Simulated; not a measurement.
**MgCd2S3: one candidate of a structure search**

Aim: relax a trial structure of MgCd2S3 and see where it ends.

Computed with an electronic-structure code (DFT PBE, scalar-relativistic, plane waves, PAW, unless a step's input says otherwise).

**1. Starting point**

The structure is tetragonal, space group I4/mmm (No. 139). Conventional cell: a = 4.001 Å, b = 4.001 Å, c = 16.973 Å, α = 90.00°, β = 90.00°, γ = 90.00°. Around Mg (site symmetry 4/mmm) lie 6 S at 2.83 Å. Cd (site symmetry 4mm) has 6 S at 2.83 Å in its first shell of neighbours. Around S (site symmetry 4/mmm) lie 4 Mg at 2.83 Å and 2 Cd at 2.83 Å. S (site symmetry 4mm) is surrounded by 5 Cd at 2.83 Å and 1 Mg at 2.83 Å.

As a file:

```cif
data_structure
_symmetry_space_group_name_H-M 'I4/mmm'
_symmetry_Int_Tables_number 139
_cell_length_a 4.0005
_cell_length_b 4.0005
_cell_length_c 16.9729
_cell_angle_alpha 90.000
_cell_angle_beta 90.000
_cell_angle_gamma 90.000
_cell_volume 271.64
loop_
_atom_site_label
_atom_site_type_symbol
_atom_site_symmetry_multiplicity
_atom_site_Wyckoff_symbol
_atom_site_fract_x
_atom_site_fract_y
_atom_site_fract_z
_atom_site_occupancy
Mg1 Mg 2 b 0.50000 0.50000 0.00000 1
Cd1 Cd 4 e 0.50000 0.50000 0.33333 1
S1 S 2 a 0.00000 0.00000 0.00000 1
S2 S 4 e 0.50000 0.50000 0.16667 1
```

The start is an ordering of an alloy on its end members' structure types: elements ordered on the sites of the MgS type, Cd/Mg on Mg (I4/mmm, No. 139).

**2. A first look at the guess**

Input file input.yaml:

```yaml
crystal:
  lattice:
    - [-2.00027489, 2.00027489, 8.48644764]
    - [2.00027489, -2.00027489, 8.48644764]
    - [2.00027489, 2.00027489, -8.48644764]
  atoms:
    - { symbol: Mg, position: [0.5, 0.5, 0.0] }
    - { symbol: Cd, position: [0.83333333, 0.83333333, 0.0] }
    - { symbol: Cd, position: [0.16666667, 0.16666667, 0.0] }
    - { symbol: S, position: [0.0, 0.0, 0.0] }
    - { symbol: S, position: [0.66666667, 0.66666667, 0.0] }
    - { symbol: S, position: [0.33333333, 0.33333333, 0.0] }
basis:
  ecutwfc: 420
kpoints:
  mp_grid: { grid: [6, 6, 6] }
hamiltonian:
  xc: pbe
scf:
  occupations: { method: gaussian, width: 0.1 }
  lower_state_search: "off"
output:
  forces: true
  stress: true
  eigenvalues: true
```

On the command line:

```bash
$ dft run input.yaml --threads 1 --pin off --max-ram 2560MiB --backend cpu --events-out ev --progress --plain --runs-dir out
```

The program printed, shortened:

```text
[...]
SCF converged after 6 iterations
Free energy (F): -21143.327050 eV
[...]
E sigma→0 (E₀):  -21143.327050 eV
Entropy (-TS):   -0.000000 eV (-0.000 meV/atom)
Fermi energy:    7.152597 eV
[...]
--- Forces (eV/Å), atoms counted from 1 ---
  atom   1  Mg     0.00000000     0.00000000    -0.00000000
  atom   2  Cd    -0.00000000     0.00000000     0.00888322
  atom   3  Cd    -0.00000000     0.00000000    -0.00888322
  atom   4  S      0.00000000     0.00000000     0.00000000
  atom   5  S      0.00000000    -0.00000000    -0.21634252
  atom   6  S      0.00000000    -0.00000000     0.21634252
[...]
--- Stress (GPa, compression-positive) ---
       -6.979570      -0.000000      -0.000000
       -0.000000      -6.979570       0.000000
       -0.000000       0.000000      -6.894365
  P = ⅓ Tr σ = -6.9512 GPa (-69.512 kbar)
--- Band table (eV; the first three rows and the last of 30) ---
[...]
```

Run time: 7.2 s. Hardware: 1 thread of Arm Neoverse V2, shared host; peak memory 0.42 GiB.

From the probe: pressure -7.0 GPa, largest force 0.22 eV/Å, gap on this mesh 0.64 eV. A cheap, loose relaxation comes first.

**3. A loose first relaxation**

input.yaml: that of step 2 with these lines changed.

```diff
@@ -25 +25,6 @@
   eigenvalues: true
+relax:
+  adjacent_minimum: "off"
+  f_tol: 0.04
+  max_steps: 70
+  cell: { stress_tol: 0.4 }
```

On the command line:

```bash
$ dft run input.yaml --threads 1 --pin off --max-ram 2560MiB --backend cpu --events-out ev --progress --plain --runs-dir out
```

The program printed:

```text
Warning: RAYON_NUM_THREADS=1 ignored (pool sized by the plan → 1); use --threads N
basis.fft_grid_basis auto: the FFT boxes are laid along the combinations [[1, 0, 1], [0, 1, 1], [0, 0, 1]] of the cell's own vectors, 4.001, 4.001 and 8.946 Å long. The dense box has 27×27×60 points. Along the cell's own vectors, as sized, it would have 60×60×60, 4.94 times as many. Of the 16 symmetry operations that the crystal satisfies within crystal.symmetry.tolerance (time reversal apart; of a slab, those that keep its plane) the dense box along the cell's own vectors carries 16, and the one as laid loses 12 of those. basis.fft_grid_basis: typed keeps the cell's own vectors: state it where this run's energies or levels are differenced outside the engine with another run's, or held beside a run that keeps those vectors.
Engine: dft, aarch64-unknown-linux-gnu
Pseudopotentials: kind: paw
Pseudopotential: Mg, paw, valence charge 10, recommended cutoff 420 eV (normal), Mg.paw
Pseudopotential: Cd, paw, valence charge 20, recommended cutoff 420 eV (normal), Cd.paw
Pseudopotential: S, paw, valence charge 6, recommended cutoff 420 eV (normal), S.paw
Functional definition: PBE
  parameter kappa = 0.804
  parameter beta = 0.06672455060314922
  exchange = pbe_x(kappa = kappa, mu = beta*pi^2/3)
  correlation = pbe_c(beta = beta)
Crystal: 6 atoms, lattice volume = 135.820 Å³
Basis set: ecut = 420 eV, 2625 PW (Γ), FFT grids on a1+a3, a2+a3, a3, exchange–correlation on 54×54×120 points (8 copies of the dense FFT grid, shifted against one another)
Bands: 41, of which v1, the nominal top of the filled ones, is band 34 counted from 1 (33 counted from 0)
Symmetry: 16 space group operations
Space group: I4/mmm (ITA 139), of the structure as read, at distance tolerance 5.1e-5 Å
k-points: 30 of 216
Non-local potential: Mg, projectors of the file, l = 0: 3, l = 1: 2, l = 2: 1
Non-local potential: Cd, projectors of the file, l = 0: 3, l = 1: 2, l = 2: 2, l = 3: 1
Non-local potential: S, projectors of the file, l = 0: 2, l = 1: 2, l = 2: 2
PAW form: soft (Blöchl's): semilocal exchange-correlation on the pseudo side does not see the compensation charge
PAW one-centre angular grid: Mg, 110 points (default); XC on 64 Gauss nodes
PAW one-centre angular grid: Cd, 590 points (default); XC on 64 Gauss nodes
PAW one-centre angular grid: S, 110 points (default); XC on 64 Gauss nodes
Initial density: superposition of atomic densities (neutral atoms: chi_scale 0, normalization atom), corrected by the library's trained network
Initial wavefunctions: pseudopotential atomic-orbital guess
Functional: x = pbe(κ = 0.804, μ = 0.2195149727645171), c = pbe(β = 0.06672455060314922)
SCF iter   1: F=—  HF=-21143.325188 eV  |F-HF|=—  |Δ(HF+E_count)|=         —  Δρ=6.68e-4  dr2=8.69e-4  ethr=1.77e-3  ⟨swp⟩=6.0  Hψ=4525  notcnv=0
preconditioner: auto → Resta (q_TF=auto, 2.431 Å⁻¹)  ε∞=5.0  [insulator: Δε(μ)=0.646 eV  Ē_g=10.549 eV  σ=0.100 eV  W_gap=1.00  n_scr=42 (ndim 8)  ℏωp=21.1 eV  f_vac=0.004  D(μ)=0.00/eV (n_scr^D=0)  ε∞_Penn≈5.0]
SCF iter   2: F=—  HF=-21143.326589 eV  |F-HF|=—  |Δ(HF+E_count)|=   1.40e-3  Δρ=3.94e-4  dr2=3.25e-4  ethr=1.28e-6  ⟨swp⟩=2.8  Hψ=2527  notcnv=0
SCF iter   3: F=—  HF=-21143.326694 eV  |F-HF|=—  |Δ(HF+E_count)|=   1.05e-4  Δρ=1.59e-4  dr2=4.27e-5  ethr=4.77e-7  ⟨swp⟩=2.0  Hψ=1866  notcnv=0
SCF iter   4: F=—  HF=-21143.327048 eV  |F-HF|=—  |Δ(HF+E_count)|=   3.54e-4  Δρ=5.79e-5  dr2=5.24e-6  ethr=6.28e-8  ⟨swp⟩=2.0  Hψ=2093  notcnv=0
SCF iter   5: F=—  HF=-21143.327050 eV  |F-HF|=—  |Δ(HF+E_count)|=   2.18e-6  Δρ=1.08e-5  dr2=1.42e-7  ethr=7.70e-9  ⟨swp⟩=2.0  Hψ=1900  notcnv=0
SCF iter   6: F=-21143.327050 eV  HF=-21143.327050 eV  |F-HF|=1.81e-8  |Δ(HF+E_count)|=   1.59e-7  Δρ=3.49e-6  dr2=1.36e-8  ethr=1.47e-10  ⟨swp⟩=8.1  Hψ=5021  notcnv=0
SCF 1 converged in 6 iterations: F = -21143.327050 eV  dr2 = 1.36e-8
relax step   1: F+E_penalty+E_count = -21143.32705046 eV  Δ(F+E_penalty+E_count) = +0.000e0 eV  max|allowed force component| = 2.163e-1 eV/Å  Δτ_max = 0.0000 Å  P = -6.951 GPa  Ω = 135.820 Å³  (6 SCF iters, dr2 threshold 1.00e-7 eV, accepted)
Crystal: 6 atoms, lattice volume = 116.983 Å³
Basis set: ecut = 420 eV, 2287 PW (Γ), FFT grids on a1+a3, a2+a3, a3, exchange–correlation on 54×54×120 points (8 copies of the dense FFT grid, shifted against one another)
Initial density: handed on by an earlier stage of this run
Initial wavefunctions: those handed on with the density
iter 1 solved again at ethr=8.29e-5 eV; its pass at ethr=3.10e-3 eV (dr2=5.64e-2 eV) is discarded
SCF iter   1: F=—  HF=-21143.748042 eV  |F-HF|=—  |Δ(HF+E_count)|=         —  Δρ=4.55e-3  dr2=5.56e-2  ethr=8.29e-5  ⟨swp⟩=1.0  Hψ=5534  notcnv=0
preconditioner: auto → Resta (q_TF=auto, 2.492 Å⁻¹)  ε∞=5.2  [insulator: Δε(μ)=0.722 eV  Ē_g=11.162 eV  σ=0.100 eV  W_gap=1.00  n_scr=34 (ndim 8)  ℏωp=22.8 eV  f_vac=0.000  D(μ)=0.00/eV (n_scr^D=0)  ε∞_Penn≈5.2]
SCF iter   2: F=—  HF=-21143.735514 eV  |F-HF|=—  |Δ(HF+E_count)|=   1.25e-2  Δρ=2.67e-3  dr2=1.65e-2  ethr=8.18e-5  ⟨swp⟩=1.9  Hψ=1346  notcnv=0
SCF iter   3: F=—  HF=-21143.732049 eV  |F-HF|=—  |Δ(HF+E_count)|=   3.47e-3  Δρ=5.93e-4  dr2=7.24e-4  ethr=2.42e-5  ⟨swp⟩=2.0  Hψ=1574  notcnv=0
SCF iter   4: F=—  HF=-21143.732129 eV  |F-HF|=—  |Δ(HF+E_count)|=   8.02e-5  Δρ=2.45e-4  dr2=6.10e-5  ethr=1.06e-6  ⟨swp⟩=2.2  Hψ=1931  notcnv=0  defer=1
SCF iter   5: F=—  HF=-21143.732267 eV  |F-HF|=—  |Δ(HF+E_count)|=   1.38e-4  Δρ=8.39e-5  dr2=6.06e-6  ethr=8.97e-8  ⟨swp⟩=2.0  Hψ=2149  notcnv=0  defer=1
SCF iter   6: F=-21143.732270 eV  HF=-21143.732270 eV  |F-HF|=1.57e-7  |Δ(HF+E_count)|=   2.99e-6  Δρ=1.56e-5  dr2=3.03e-7  ethr=8.82e-10  ⟨swp⟩=5.1  Hψ=5600  notcnv=0
SCF 2 converged in 6 iterations: F = -21143.732270 eV  dr2 = 3.03e-7
relax step   2: F+E_penalty+E_count = -21143.73227012 eV  Δ(F+E_penalty+E_count) = -4.052e-1 eV  max|allowed force component| = 6.416e-2 eV/Å  Δτ_max = 0.0502 Å  P = +1.602 GPa  Ω = 116.983 Å³  energy of the carried Pulay correction = +3.388e-3 eV  (6 SCF iters, dr2 threshold 6.00e-7 eV, accepted)
Crystal: 6 atoms, lattice volume = 120.039 Å³
Basis set: ecut = 420 eV, 2343 PW (Γ), FFT grids on a1+a3, a2+a3, a3, exchange–correlation on 54×54×120 points (8 copies of the dense FFT grid, shifted against one another)
iter 1 solved again at ethr=1.79e-6 eV; its pass at ethr=3.10e-3 eV (dr2=1.22e-3 eV) is discarded
SCF iter   1: F=—  HF=-21143.744121 eV  |F-HF|=—  |Δ(HF+E_count)|=         —  Δρ=8.17e-4  dr2=1.19e-3  ethr=1.79e-6  ⟨swp⟩=1.7  Hψ=5609  notcnv=0
preconditioner: auto → Resta (q_TF=auto, 2.482 Å⁻¹)  ε∞=5.1  [insulator: Δε(μ)=0.659 eV  Ē_g=11.083 eV  σ=0.100 eV  W_gap=1.00  n_scr=34 (ndim 8)  ℏωp=22.5 eV  f_vac=0.000  D(μ)=0.00/eV (n_scr^D=0)  ε∞_Penn≈5.1]
SCF iter   2: F=—  HF=-21143.743860 eV  |F-HF|=—  |Δ(HF+E_count)|=   2.60e-4  Δρ=4.58e-4  dr2=3.71e-4  ethr=1.75e-6  ⟨swp⟩=1.2  Hψ=1262  notcnv=0
SCF iter   3: F=—  HF=-21143.743941 eV  |F-HF|=—  |Δ(HF+E_count)|=   8.07e-5  Δρ=1.05e-4  dr2=2.01e-5  ethr=5.46e-7  ⟨swp⟩=2.1  Hψ=1686  notcnv=0
SCF iter   4: F=-21143.743949 eV  HF=-21143.743949 eV  |F-HF|=4.68e-7  |Δ(HF+E_count)|=   7.84e-6  Δρ=2.55e-5  dr2=5.74e-7  ethr=8.82e-10  ⟨swp⟩=4.6  Hψ=6012  notcnv=0
SCF 3 converged in 4 iterations: F = -21143.743949 eV  dr2 = 5.74e-7
relax step   3: F+E_penalty+E_count = -21143.74394945 eV  Δ(F+E_penalty+E_count) = -1.168e-2 eV  max|allowed force component| = 3.143e-2 eV/Å  Δτ_max = 0.0075 Å  P = -0.360 GPa  Ω = 120.039 Å³  energy of the carried Pulay correction = +2.804e-3 eV  (4 SCF iters, dr2 threshold 6.00e-7 eV, accepted)
Initial wavefunctions: pseudopotential atomic-orbital guess (no wavefunctions were taken with the density)
iter 1 solved again at ethr=8.00e-8 eV; its pass at ethr=3.10e-3 eV (dr2=5.44e-5 eV) is discarded
SCF iter   1: F=—  HF=-21143.740840 eV  |F-HF|=—  |Δ(HF+E_count)|=         —  Δρ=2.38e-4  dr2=1.19e-5  ethr=8.00e-8  ⟨swp⟩=3.0  Hψ=7601  notcnv=0
preconditioner: auto → Resta (q_TF=auto, 2.482 Å⁻¹)  ε∞=5.1  [insulator: Δε(μ)=0.667 eV  Ē_g=11.079 eV  σ=0.100 eV  W_gap=1.00  n_scr=34 (ndim 8)  ℏωp=22.5 eV  f_vac=0.000  D(μ)=0.00/eV (n_scr^D=0)  ε∞_Penn≈5.1]
SCF iter   2: F=—  HF=-21143.740989 eV  |F-HF|=—  |Δ(HF+E_count)|=   1.49e-4  Δρ=1.08e-4  dr2=2.85e-6  ethr=1.75e-8  ⟨swp⟩=2.0  Hψ=2075  notcnv=0
SCF iter   3: F=—  HF=-21143.740990 eV  |F-HF|=—  |Δ(HF+E_count)|=   1.02e-6  Δρ=3.24e-5  dr2=3.29e-7  ethr=4.19e-9  ⟨swp⟩=2.6  Hψ=1697  notcnv=0
SCF iter   4: F=—  HF=-21143.740990 eV  |F-HF|=—  |Δ(HF+E_count)|=   2.90e-7  Δρ=3.46e-6  dr2=1.52e-8  ethr=4.84e-10  ⟨swp⟩=2.0  Hψ=1666  notcnv=0
SCF iter   5: F=-21143.740990 eV  HF=-21143.740990 eV  |F-HF|=8.44e-10  |Δ(HF+E_count)|=   1.71e-8  Δρ=8.53e-7  dr2=1.11e-9  ethr=5.65e-12  ⟨swp⟩=5.2  Hψ=4480  notcnv=0
SCF 4 converged in 5 iterations: F = -21143.740990 eV  dr2 = 1.11e-9
relax step   4: F+E_penalty+E_count = -21143.74099045 eV  Δ(F+E_penalty+E_count) = +2.959e-3 eV  max|allowed force component| = 3.128e-2 eV/Å  Δτ_max = 0.0000 Å  P = -0.361 GPa  Ω = 120.039 Å³  stress off target by 3.61e-1 GPa  SCF on the basis re-selected at this cell (its energy is not comparable with the rows above)  (5 SCF iters)
basis re-selected at this cell: Δ(F+E_penalty+E_count) = +2.959e-3 eV, ΔP = -0.000 GPa vs the last step (what re-selecting the basis moved, of the pressure what is left beyond the Pulay correction that the steps carried, after the strain that the cell walked since its last selection, with what the two solves' SCF thresholds leave and, on support functions, any second-order correction that the steps lacked; it is no measure of the basis error at this ecutwfc). This SCF's stress stands 3.61e-1 GPa from its target on what of the cell is left free (relax.cell.stress_tol is 4.00e-1 GPa) and its largest allowed force component is 3.13e-2 eV/Å (relax.f_tol is 4.00e-2 eV/Å): within both
SCF converged after 5 iterations
Free energy (F): -21143.740990 eV
Harris-Foulkes:  -21143.740990 eV  (|F-HF|=8.44e-10)
Internal energy: -21143.740990 eV  (E = F + TS)
E sigma→0 (E₀):  -21143.740990 eV
Entropy (-TS):   -0.000000 eV (-0.000 meV/atom)
Fermi energy:    8.859334 eV
--- Per-component energies (eV) ---
  E_band       = -1246.650393
  E_kinetic    = 1406.462444
  E_local      = -9261.151455  (includes V_loc(G=0)·N_el)
  E_nonlocal   = 249.601218
  E_hartree    = 4114.968249
  E_xc         = -674.150856
  E_vxc        = -743.529647  (∫ρ·V_xc dr)
  E_paw        = -10262.708599  (= ΣΔE_a)
  E_vpaw       = -1127.970855  (= ΣTr[D̂ρ^β])
  E_aug_tail   = 0.000030  (compensation charges beyond the density's cutoff)
  E_ewald      = -6716.762020
  E_smearing   = -0.000000  (= −TS)
  E_closure    = -0.000000  (closes the sum)
  Σ components = -21143.740990   (vs F -21143.740990, Δ=0.00e0)
--- Forces (eV/Å), atoms counted from 1 ---
  atom   1  Mg    -0.00000000     0.00000000    -0.00000000
  atom   2  Cd    -0.00000000    -0.00000000     0.03127554
  atom   3  Cd     0.00000000     0.00000000    -0.03127554
  atom   4  S      0.00000000     0.00000000     0.00000000
  atom   5  S      0.00000000     0.00000000    -0.00492258
  atom   6  S      0.00000000     0.00000000     0.00492258
  max |Σ_I F_I| component: 1.39e-17 eV/Å
--- Stress (GPa, compression-positive) ---
       -0.360214       0.000000      -0.000000
        0.000000      -0.360214       0.000000
        0.000000       0.000000      -0.361454
  P = ⅓ Tr σ = -0.3606 GPa (-3.606 kbar)
--- Band table (eV; the first three rows and the last of 30) ---
  k-point 0: bands = ["-93.0811", "-93.0810", "-66.8618", "-54.1576", "-54.1572", "-54.1572", "-54.1568", "-54.1568", "-54.1567", "-33.6155", "-33.6155", "-33.6133", "-4.2659", "-3.6150", "-3.1931", "0.7385", "0.8211", "0.8945", "0.9402", "0.9402", "0.9515", "0.9761", "0.9762", "1.0651", "1.0651", "4.9105", "5.4108", "6.6736", "6.6736", "6.8554", "6.8554", "7.8422", "7.8849", "7.8849", "9.7214", "10.2458", "11.4186", "13.6574", "15.0002", "16.2612", "17.0619"]
  k-point 1: bands = ["-93.0811", "-93.0810", "-66.8618", "-54.1576", "-54.1574", "-54.1574", "-54.1570", "-54.1570", "-54.1567", "-33.6159", "-33.6159", "-33.6132", "-3.9666", "-3.4231", "-3.0611", "0.7188", "0.7386", "0.7982", "0.8618", "0.8704", "0.8786", "0.9177", "1.0590", "1.0785", "1.1088", "4.6429", "4.7226", "6.1528", "6.2496", "6.5338", "7.0997", "7.3897", "7.5066", "7.5976", "11.7594", "11.8344", "12.7707", "14.7337", "14.8690", "14.8870", "15.4479"]
  k-point 2: bands = ["-93.0810", "-93.0810", "-66.8618", "-54.1579", "-54.1579", "-54.1576", "-54.1574", "-54.1571", "-54.1569", "-33.6167", "-33.6167", "-33.6131", "-3.4582", "-3.2654", "-2.8717", "0.7173", "0.7882", "0.8323", "0.8912", "0.9269", "0.9758", "1.0172", "1.0798", "1.1469", "1.3434", "4.5536", "4.8076", "5.1440", "5.2486", "5.2847", "6.7870", "6.7992", "7.2587", "7.6004", "10.4935", "11.3109", "12.2923", "14.3316", "15.1268", "15.1773", "16.3354"]
  k-point 29: bands = ["-93.0811", "-93.0810", "-66.8618", "-54.1576", "-54.1572", "-54.1572", "-54.1568", "-54.1568", "-54.1567", "-33.6155", "-33.6155", "-33.6133", "-4.0502", "-3.9171", "-3.1534", "0.7378", "0.7542", "0.8218", "0.8946", "0.9305", "0.9305", "0.9513", "1.0764", "1.0764", "1.4804", "4.2789", "6.4173", "6.4173", "6.4676", "6.5287", "7.3127", "7.3127", "7.6858", "7.6858", "9.2150", "11.7380", "12.4356", "13.5785", "15.5377", "15.5782", "15.6565"]
--- Relaxed structure (3 steps of the walk, 3 accepted, 1 SCFs on fresh bases) ---
  F+E_penalty+E_count = -21143.74099045 eV   max|allowed force component| = 3.128e-2 eV/Å   (the final SCF, on the basis selected at the relaxed cell)
  cell:  # Å, volume = 120.0392 Å³
    - [-1.9191234413697182, 1.9191234413697182, 8.14811406266951]
    - [1.9191234413697182, -1.9191234413697182, 8.14811406266951]
    - [1.9191234413697182, 1.9191234413697182, -8.14811406266951]
  atoms:
    - { symbol: Mg, position: [0.5, 0.5, -1.115782611639568e-35] }
    - { symbol: Cd, position: [0.8332626813644237, 0.8332626813644237, 8.775818293794358e-37] }
    - { symbol: Cd, position: [0.16673731863557623, 0.16673731863557623, 8.775818293794362e-37] }
    - { symbol: S, position: [-2.6403090961666217e-19, -2.640309096166622e-19, -6.155609688932899e-35] }
    - { symbol: S, position: [0.6632655433892104, 0.6632655433892104, 3.848823165992668e-35] }
    - { symbol: S, position: [0.33673445661078955, 0.33673445661078955, 3.247052768703912e-35] }
```

It took 33 s on 1 thread of Arm Neoverse V2, shared host; peak memory 0.44 GiB.

Step by step:

```csv
step,energy from step 1 (eV/cell),largest force component (eV/Å),pressure (GPa),volume (Å³)
1,0.0000,0.2163,-6.95,135.82
2,-0.4052,0.0642,1.60,116.98
3,-0.4169,0.0314,-0.36,120.04
4,-0.4139,0.0313,-0.36,120.04
```

Step 1 is the start. Step 4 repeats the geometry before it on a plane-wave basis chosen anew for that cell, so its energy need not be comparable with the rows above.

Lengths and angles in the start's conventional setting:

|  | before | after | change |
| --- | --- | --- | --- |
| a (Å) | 4.001 | 3.838 | -4.1 % |
| b (Å) | 4.001 | 3.838 | -4.1 % |
| c (Å) | 16.973 | 16.296 | -4.0 % |
| volume (Å³/atom) | 22.64 | 20.01 | -11.6 % |
| shortest distance (Å) | 2.829 | 2.661 | -5.9 % |
| space group (0.01 Å) | I4/mmm | I4/mmm | same |

Forces and stress were held to the start's 16 operations: a distortion of lower symmetry was not tested.

(Continued in part 2 of 2.)
